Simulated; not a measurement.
# Sb: element swaps in one structure, part 2 of 3

What happens to the structure of Sb under Sb → Fe; Sb → In? Each swap replaces an element on all its sites; cell and atoms are relaxed again.

DFT r2SCAN, scalar-relativistic, plane waves, PAW. The steps go on from the part before.

**5. Relaxing cell and atoms (Fe)**

input.yaml reads:

```yaml
crystal:
  lattice:
    - [2.3860774757, 0.0, 0.0]
    - [0.0, 2.3860774757, 0.0]
    - [0.0, 0.0, 2.3860774757]
  atoms:
    - { symbol: Fe, position: [0.0, 0.0, 0.0], spin: 3.07 }
basis:
  ecutwfc: 500
kpoints:
  mp_grid: { grid: [18, 18, 18] }
hamiltonian:
  xc: r2scan
scf:
  occupations: { method: gaussian, width: 0.1 }
output:
  forces: true
  stress: true
  eigenvalues: true
  populations: true
magnetization:
  spin_polarized: true
relax:
  adjacent_minimum: "off"
  f_tol: 0.01
  max_steps: 60
  cell: { stress_tol: 0.1 }
```

On the command line:

```
$ dft run input.yaml --threads 1 --pin off --max-ram 2560MiB --backend cpu --events-out ev --progress --plain --runs-dir out
```

The log of the run:

```text
Warning: RAYON_NUM_THREADS=1 ignored (pool sized by the plan → 1); use --threads N
Engine: dft, x86_64-unknown-linux-gnu
Pseudopotentials: kind: paw
Pseudopotential: Fe, paw, valence charge 16, recommended cutoff 500 eV (meta_gga), Fe.paw
Functional definition: r2SCAN
  parameter k0 = 0.174
  parameter k1 = 0.065
  parameter a1 = 4.9479
  exchange = r2scan_x(k0 = k0, k1 = k1, a1 = a1)
  correlation = r2scan_c
Crystal: 1 atoms, lattice volume = 13.585 Å³
Basis set: ecut = 500 eV, 341 PW (Γ), exchange–correlation on 72×72×72 points (64 copies of the dense FFT grid, shifted against one another)
Bands: 14, of which v1, the nominal top of the filled ones, is band 8 counted from 1 (7 counted from 0)
Symmetry: 48 space group operations
Space group: Pm-3m (ITA 221), of the structure as read, at distance tolerance 2.4e-5 Å
Magnetic group: BNS 221.92 (UNI 1594), of the structure as read, at distance tolerance 2.4e-5 Å
k-points: 220 of 5832
Non-local potential: Fe, projectors of the file, l = 0: 3, l = 1: 2, l = 2: 3, l = 3: 1
PAW form: soft (Blöchl's): semilocal exchange-correlation on the pseudo side does not see the compensation charge
PAW frozen core: Fe, regenerated for the run's functional (the file was generated under x = pbe(κ = 0.804, μ = 0.2195149727645171), c = pbe(β = 0.06672455060314922))
PAW one-centre angular grid: Fe, 590 points (default); XC on 160 Gauss nodes
Initial density: superposition of atomic densities (chi_scale 0.1, normalization cell)
Starting moments: Σ|m| = 3.07 μB on 1 of 1 site
Initial wavefunctions: pseudopotential atomic-orbital guess
Functional: x = r2scan, c = r2scan; τ floored in thin density (d = 2e-4 eV/Å³)
iter 1 solved again at ethr=1.87e-3 eV; its pass at ethr=3.10e-3 eV (dr2=3.00e-1 eV) is discarded
SCF iter   1: F=—  HF=-4484.363075 eV  |F-HF|=—  |Δ(HF+E_count)|=         —  Δρ=6.47e-2 (↑1.19e-2 ↓6.47e-2)  dr2=2.63e-1  dr2_τ=4.57e-3  dr2_m=1.69e-1  M=3.006 μB ∫|m|=3.056 μB  β_m=1.00  ethr=1.87e-3  ⟨swp⟩=2.6  Hψ=42911  notcnv=0
Mixer restart at iter 1: flushing history
preconditioner: auto → none  [metal: Δε(μ)=0.009 eV  Ē_g=14.119 eV  σ=0.100 eV  W_gap=0.05  n_scr=6 (ndim 8)  ℏωp=28.5 eV  f_vac=0.000  D(μ)=1.37/eV (n_scr^D=18)  sad-step TF]
SCF iter   2: F=—  HF=-4484.655618 eV  |F-HF|=—  |Δ(HF+E_count)|=         —  Δρ=4.52e-2 (↑4.52e-2 ↓3.48e-2)  dr2=3.71e-1  dr2_τ=2.67e-3  dr2_m=6.95e-2  M=2.812 μB ∫|m|=2.905 μB  β_m=1.00  ethr=1.65e-3  ⟨swp⟩=3.6  Hψ=14221  notcnv=0  defer=10
Mixer restart at iter 2: flushing history
SCF iter   3: F=—  HF=-4485.960785 eV  |F-HF|=—  |Δ(HF+E_count)|=    1.31e0  Δρ=1.31e-1 (↑1.31e-1 ↓7.70e-2)  dr2=3.91e0  dr2_τ=5.37e-3  dr2_m=9.08e-2  M=2.852 μB ∫|m|=2.999 μB  β_m=1.00  ethr=3.13e-4  ⟨swp⟩=3.0  Hψ=17102  notcnv=0  defer=516
SCF iter   4: F=—  HF=-4485.015012 eV  |F-HF|=—  |Δ(HF+E_count)|=   9.46e-1  Δρ=1.64e-2 (↑1.64e-2 ↓1.21e-2)  dr2=8.81e-3  dr2_τ=1.37e-2  dr2_m=2.13e-2  M=2.841 μB ∫|m|=2.970 μB  β_m=1.00  ethr=3.13e-4  ⟨swp⟩=3.3  Hψ=17213  notcnv=0  defer=552  κ⁻¹=1.0e0(r=1)
SCF iter   5: F=—  HF=-4485.072401 eV  |F-HF|=—  |Δ(HF+E_count)|=   5.74e-2  Δρ=8.81e-3 (↑8.81e-3 ↓3.46e-3)  dr2=1.34e-2  dr2_τ=1.10e-4  dr2_m=2.10e-3  M=2.878 μB ∫|m|=3.014 μB  β_m=1.00  ethr=5.50e-5  ⟨swp⟩=2.0  Hψ=14406  notcnv=0  defer=569  κ⁻¹=1.0e-2(r=2)
SCF iter   6: F=—  HF=-4485.086953 eV  |F-HF|=—  |Δ(HF+E_count)|=   1.46e-2  Δρ=4.54e-3 (↑4.54e-3 ↓2.84e-3)  dr2=5.56e-3  dr2_τ=4.69e-5  dr2_m=2.41e-4  M=2.884 μB ∫|m|=3.024 μB  β_m=1.00  ethr=5.50e-5  ⟨swp⟩=1.4  Hψ=7061  notcnv=0  defer=569  κ⁻¹=2.0e-4(r=3)
SCF iter   7: F=—  HF=-4485.102794 eV  |F-HF|=—  |Δ(HF+E_count)|=   1.58e-2  Δρ=1.64e-3 (↑1.14e-3 ↓1.64e-3)  dr2=5.34e-4  dr2_τ=8.65e-6  dr2_m=5.77e-5  M=2.883 μB ∫|m|=3.027 μB  β_m=1.00  ethr=3.47e-5  ⟨swp⟩=2.1  Hψ=9204  notcnv=0  defer=569  κ⁻¹=2.0e-5(r=4)
SCF iter   8: F=—  HF=-4485.107344 eV  |F-HF|=—  |Δ(HF+E_count)|=   4.55e-3  Δρ=3.27e-4 (↑3.27e-4 ↓2.48e-4)  dr2=2.44e-5  dr2_τ=3.83e-7  dr2_m=9.76e-7  M=2.877 μB ∫|m|=3.022 μB  β_m=1.00  ethr=3.34e-6  ⟨swp⟩=2.0  Hψ=9717  notcnv=0  defer=569  κ⁻¹=2.6e-6(r=5)
SCF iter   9: F=—  HF=-4485.107572 eV  |F-HF|=—  |Δ(HF+E_count)|=   2.29e-4  Δρ=1.77e-4 (↑1.77e-4 ↓1.37e-4)  dr2=4.10e-6  dr2_τ=4.74e-8  dr2_m=6.47e-7  M=2.875 μB ∫|m|=3.021 μB  β_m=1.00  ethr=1.53e-7  ⟨swp⟩=2.0  Hψ=9849  notcnv=0  defer=569  κ⁻¹=2.4e-7(r=6)
SCF iter  10: F=—  HF=-4485.107610 eV  |F-HF|=—  |Δ(HF+E_count)|=   3.75e-5  Δρ=9.23e-5 (↑9.23e-5 ↓7.71e-5)  dr2=5.41e-7  dr2_τ=3.13e-8  dr2_m=6.13e-7  M=2.874 μB ∫|m|=3.020 μB  β_m=1.00  ethr=2.56e-8  ⟨swp⟩=2.0  Hψ=9620  notcnv=0  defer=569  κ⁻¹=4.9e-8(r=7)
SCF iter  11: F=—  HF=-4485.107617 eV  |F-HF|=—  |Δ(HF+E_count)|=   7.24e-6  Δρ=3.60e-5 (↑3.60e-5 ↓2.71e-5)  dr2=4.32e-8  dr2_τ=1.30e-9  dr2_m=8.47e-8  M=2.874 μB ∫|m|=3.020 μB  β_m=1.00  ethr=3.38e-9  ⟨swp⟩=2.0  Hψ=9723  notcnv=0  defer=569  κ⁻¹=1.2e-8(r=8)
SCF iter  12: F=—  HF=-4485.107617 eV  |F-HF|=—  |Δ(HF+E_count)|=   3.03e-7  Δρ=1.94e-5 (↑1.94e-5 ↓1.43e-5)  dr2=2.37e-8  dr2_τ=5.97e-10  dr2_m=1.47e-8  M=2.874 μB ∫|m|=3.020 μB  β_m=1.00  ethr=2.70e-10  ⟨swp⟩=2.0  Hψ=9557  notcnv=0  defer=569  κ⁻¹=1.1e-7(r=8)
SCF iter  13: F=—  HF=-4485.107618 eV  |F-HF|=—  |Δ(HF+E_count)|=   7.44e-7  Δρ=3.87e-6 (↑3.87e-6 ↓3.80e-6)  dr2=9.70e-10  dr2_τ=4.69e-11  dr2_m=1.06e-9  M=2.874 μB ∫|m|=3.020 μB  β_m=1.00  ethr=1.48e-10  ⟨swp⟩=2.1  Hψ=9751  notcnv=0  defer=569  κ⁻¹=9.2e-8(r=8)
SCF iter  14: F=-4485.107618 eV  HF=-4485.107618 eV  |F-HF|=1.81e-10  |Δ(HF+E_count)|=   3.30e-8  Δρ=2.11e-6 (↑2.11e-6 ↓1.64e-6)  dr2=1.32e-9  dr2_τ=5.46e-12  dr2_m=3.63e-11  M=2.874 μB ∫|m|=3.020 μB  ethr=6.06e-12  ⟨swp⟩=5.0  Hψ=24339  notcnv=0
SCF 1 converged in 14 iterations: F = -4485.107618 eV  dr2 = 1.32e-9
relax step   1: F+E_penalty+E_count = -4485.10761827 eV  Δ(F+E_penalty+E_count) = +0.000e0 eV  max|allowed force component| = 0.000e0 eV/Å  Δτ_max = 0.0000 Å  P = +3.716 GPa  Ω = 13.585 Å³  (14 SCF iters, dr2 threshold 1.00e-7 eV, accepted)
[... 18 lines left out ...]
relax step   2: F+E_penalty+E_count = -4485.11132299 eV  Δ(F+E_penalty+E_count) = -3.705e-3 eV  max|allowed force component| = 0.000e0 eV/Å  Δτ_max = 0.0000 Å  P = +2.178 GPa  Ω = 13.797 Å³  energy of the carried Pulay correction = -2.496e-4 eV  (10 SCF iters, dr2 threshold 1.00e-7 eV, accepted)
[... 16 lines left out ...]
relax step   3: F+E_penalty+E_count = -4485.11260866 eV  Δ(F+E_penalty+E_count) = -1.286e-3 eV  max|allowed force component| = 0.000e0 eV/Å  Δτ_max = 0.0000 Å  P = -0.498 GPa  Ω = 14.110 Å³  energy of the carried Pulay correction = -6.090e-4 eV  (11 SCF iters, dr2 threshold 1.00e-7 eV, accepted)
[... 15 lines left out ...]
relax step   4: F+E_penalty+E_count = -4485.11276076 eV  Δ(F+E_penalty+E_count) = -1.521e-4 eV  max|allowed force component| = 0.000e0 eV/Å  Δτ_max = 0.0000 Å  P = -0.040 GPa  Ω = 14.056 Å³  energy of the carried Pulay correction = -5.476e-4 eV  (11 SCF iters, dr2 threshold 1.00e-7 eV, accepted)
[... 15 lines left out ...]
relax step   5: F+E_penalty+E_count = -4485.11334944 eV  Δ(F+E_penalty+E_count) = -5.887e-4 eV  max|allowed force component| = 0.000e0 eV/Å  Δτ_max = 0.0000 Å  P = -0.011 GPa  Ω = 14.056 Å³  stress off target by 1.12e-2 GPa  SCF on the basis re-selected at this cell (its energy is not comparable with the rows above)  (11 SCF iters)
basis re-selected at this cell: Δ(F+E_penalty+E_count) = -5.887e-4 eV, ΔP = +0.029 GPa vs the last step (what re-selecting the basis moved, of the pressure what is left beyond the Pulay correction that the steps carried, after the strain that the cell walked since its last selection, with what the two solves' SCF thresholds leave and, on support functions, any second-order correction that the steps lacked; it is no measure of the basis error at this ecutwfc). This SCF's stress stands 1.12e-2 GPa from its target on what of the cell is left free (relax.cell.stress_tol is 1.00e-1 GPa) and its largest allowed force component is 0.00e0 eV/Å (relax.f_tol is 1.00e-2 eV/Å): within both
SCF converged after 11 iterations
Stability not checked: this state was not tested for a lower state beside it, because the mixer in use, unlike msr1, does not test its closes by its own steps (another_mixer; see scf.mixing.algorithm and scf.lower_state_search)
Magnetization: 2.9251 μB (9.4626 up, 6.5374 down)
Absolute magnetization: 3.0712 μB (∫|ρ↑−ρ↓|, with the PAW one-centre terms)
Spin contamination: 0.0776 ħ² per cell (⟨S²⟩ above its minimum at these occupations)
Per-site moments (μB) at R_I (Å): [(2.9440418642795736, 0.9955004130758307)]
Free energy (F): -4485.113349 eV
Harris-Foulkes:  -4485.113349 eV  (|F-HF|=9.09e-13)
Internal energy: -4485.109305 eV  (E = F + TS)
E sigma→0 (E₀):  -4485.111327 eV
Entropy (-TS):   -0.004044 eV (-4.044 meV/atom)
Fermi energy:    14.585775 eV
--- Per-component energies (eV) ---
  E_band       = -297.107985
  E_kinetic    = 347.793694
  E_local      = -2406.854870  (includes V_loc(G=0)·N_el)
  E_nonlocal   = 227.234896
  E_hartree    = 1007.644283
  E_xc         = -111.428990
  E_vxc        = -165.683161  (∫ρ·V_xc dr)
  E_paw        = -1382.257837  (= ΣΔE_a)
  E_vpaw       = -327.012331  (= ΣTr[D̂ρ^β])
  E_aug_tail   = 0.000288  (compensation charges beyond the density's cutoff)
  E_vtau       = 12.124944  (kinetic-family band-sum trace: ∫τ·v_τ [+ j·A + Jᵃ·Aᵃ] dr)
  E_ewald      = -2166.951295
  E_core_change = -0.289475  (= ΣΔE_core)
  E_smearing   = -0.004044  (= −TS)
  E_closure    = -0.000000  (closes the sum)
  Σ components = -4485.113349   (vs F -4485.113349, Δ=0.00e0)
--- Forces (eV/Å), atoms counted from 1 ---
  atom   1  Fe    -0.00000000    -0.00000000     0.00000000
  max |Σ_I F_I| component: 3.29e-32 eV/Å
--- Stress (GPa, compression-positive) ---
       -0.011175       0.000000      -0.000000
        0.000000      -0.011175      -0.000000
       -0.000000      -0.000000      -0.011175
  P = ⅓ Tr σ = -0.0112 GPa (-0.112 kbar)
--- Band table (eV; the first three rows and the last of 440) ---
  k-point 0 ↑: bands = ["-77.7561", "-42.2691", "-42.2691", "-42.2691", "6.4695", "10.0138", "10.0138", "12.9553", "12.9553", "12.9553", "32.8787", "32.8787", "32.8787", "36.6026"]
  k-point 1 ↑: bands = ["-77.7548", "-42.2795", "-42.2682", "-42.2682", "6.5596", "10.0268", "10.0605", "12.9191", "12.9191", "12.9582", "31.7006", "32.9999", "32.9999", "36.6101"]
  k-point 2 ↑: bands = ["-77.7511", "-42.3095", "-42.2657", "-42.2657", "6.8249", "10.0646", "10.1991", "12.8163", "12.8163", "12.9667", "29.5850", "33.3582", "33.3582", "36.6326"]
  k-point 219 ↓: bands = ["-73.1248", "-38.1254", "-38.1254", "-38.1254", "13.6566", "13.6566", "13.6566", "17.7995", "17.7995", "26.5911", "26.8599", "26.8599", "26.8599", "32.0726"]
--- Relaxed structure (4 steps of the walk, 4 accepted, 1 SCFs on fresh bases) ---
  F+E_penalty+E_count = -4485.11334944 eV   max|allowed force component| = 0.000e0 eV/Å   (the final SCF, on the basis selected at the relaxed cell)
  cell:  # Å, volume = 14.0557 Å³
    - [2.4133343347292864, -8.225325804153819e-35, 1.0432120532097527e-34]
    - [4.313280604617247e-34, 2.4133343347292864, 0.0]
    - [1.0432120532097527e-34, 0.0, 2.4133343347292864]
  atoms:
    - { symbol: Fe, position: [0.0, 0.0, 0.0] }
--- Löwdin populations: 1 site ---
  site symbol       q [e]    m [muB]
     0     Fe     15.7488     3.0099
  spilling = 0.015703 (of n_electrons = 16.000000)
```

Wall time 33 s (1 thread of AMD EPYC 9R45 (Zen 5), shared host); peak memory 0.47 GiB.

The steps of the relaxation:

| step | energy from step 1 (eV/cell) | largest force component (eV/Å) | pressure (GPa) | volume (Å³) |
| --- | --- | --- | --- | --- |
| 1 | 0.0000 | 0.0000 | 3.72 | 13.58 |
| 2 | -0.0037 | 0.0000 | 2.18 | 13.80 |
| 3 | -0.0050 | 0.0000 | -0.50 | 14.11 |
| 4 | -0.0051 | 0.0000 | -0.04 | 14.06 |
| 5 | -0.0057 | 0.0000 | -0.01 | 14.06 |

Step 1 is the start. Step 5 repeats the geometry before it on a plane-wave basis chosen anew for that cell, so its energy need not be comparable with the rows above.

|  | before | after | change |
| --- | --- | --- | --- |
| a (Å) | 2.386 | 2.413 | +1.1 % |
| b (Å) | 2.386 | 2.413 | +1.1 % |
| c (Å) | 2.386 | 2.413 | +1.1 % |
| volume (Å³/atom) | 13.58 | 14.06 | +3.5 % |
| shortest distance (Å) | 2.386 | 2.413 | +1.1 % |
| space group (0.01 Å) | Pm-3m | Pm-3m | same |

The run keeps the 48 symmetry operations of the start, so it could not have lowered the symmetry.

Per atom:

| atom | moment in the atom's sphere (μB) | Löwdin electrons |
| --- | --- | --- |
| Fe1 | 2.94 | 15.75 |

The Löwdin counts miss 0.25 of the 16 electrons, which the atomic orbitals do not span, so they are no charges.

**6. Sb → In: the starting cell**

The start of In: fractional positions of relaxed Sb, cell scaled by 1.015, a guess from tabulated radii.

**7. Probe: one point at the start (In)**

input.yaml reads:

```yaml
crystal:
  lattice:
    - [3.1326337154, 0.0, 0.0]
    - [0.0, 3.1326337154, 0.0]
    - [0.0, 0.0, 3.1326337154]
  atoms:
    - { symbol: In, position: [0.0, 0.0, 0.0] }
basis:
  ecutwfc: 500
kpoints:
  mp_grid: { grid: [6, 6, 6] }
hamiltonian:
  xc: r2scan
scf:
  occupations: { method: gaussian, width: 0.1 }
output:
  forces: true
  stress: true
  eigenvalues: true
```

On the command line:

```
$ dft run input.yaml --threads 1 --pin off --max-ram 2560MiB --backend cpu --events-out ev --progress --plain --runs-dir out
```

The log of the run, cut to the lines that bear on the results:

```text
Warning: RAYON_NUM_THREADS=1 ignored (pool sized by the plan → 1); use --threads N
[...]
Pseudopotentials: kind: paw
Pseudopotential: In, paw, valence charge 13, recommended cutoff 500 eV (meta_gga), In.paw
Functional definition: r2SCAN
[...]
Crystal: 1 atoms, lattice volume = 30.742 Å³
Basis set: ecut = 500 eV, 751 PW (Γ), exchange–correlation on 96×96×96 points (64 copies of the dense FFT grid, shifted against one another)
[...]
Fermi energy:    7.901639 eV
[...]
--- Forces (eV/Å), atoms counted from 1 ---
  atom   1  In    -0.00000000    -0.00000000    -0.00000000
[...]
--- Stress (GPa, compression-positive) ---
       -1.713183      -0.000000       0.000000
        0.000000      -1.713183       0.000000
        0.000000       0.000000      -1.713183
  P = ⅓ Tr σ = -1.7132 GPa (-17.132 kbar)
--- Band table (eV; the first three rows and the last of 20) ---
  k-point 0: bands = ["-7.5047", "-7.5047", "-6.8852", "-6.8852", "-6.8852", "-1.0453", "15.2128", "15.2128", "15.2128", "18.3591", "18.3591"]
[...]
```

Wall time 0.72 s (1 thread of AMD EPYC 9R45 (Zen 5), shared host); peak memory 0.39 GiB.

The probe gives pressure -1.7 GPa, largest force 0.00 eV/Å, gap on this mesh none (metal). The gap decides the next run's mesh: 14×14×14 points.

[end of part 2 of 3]
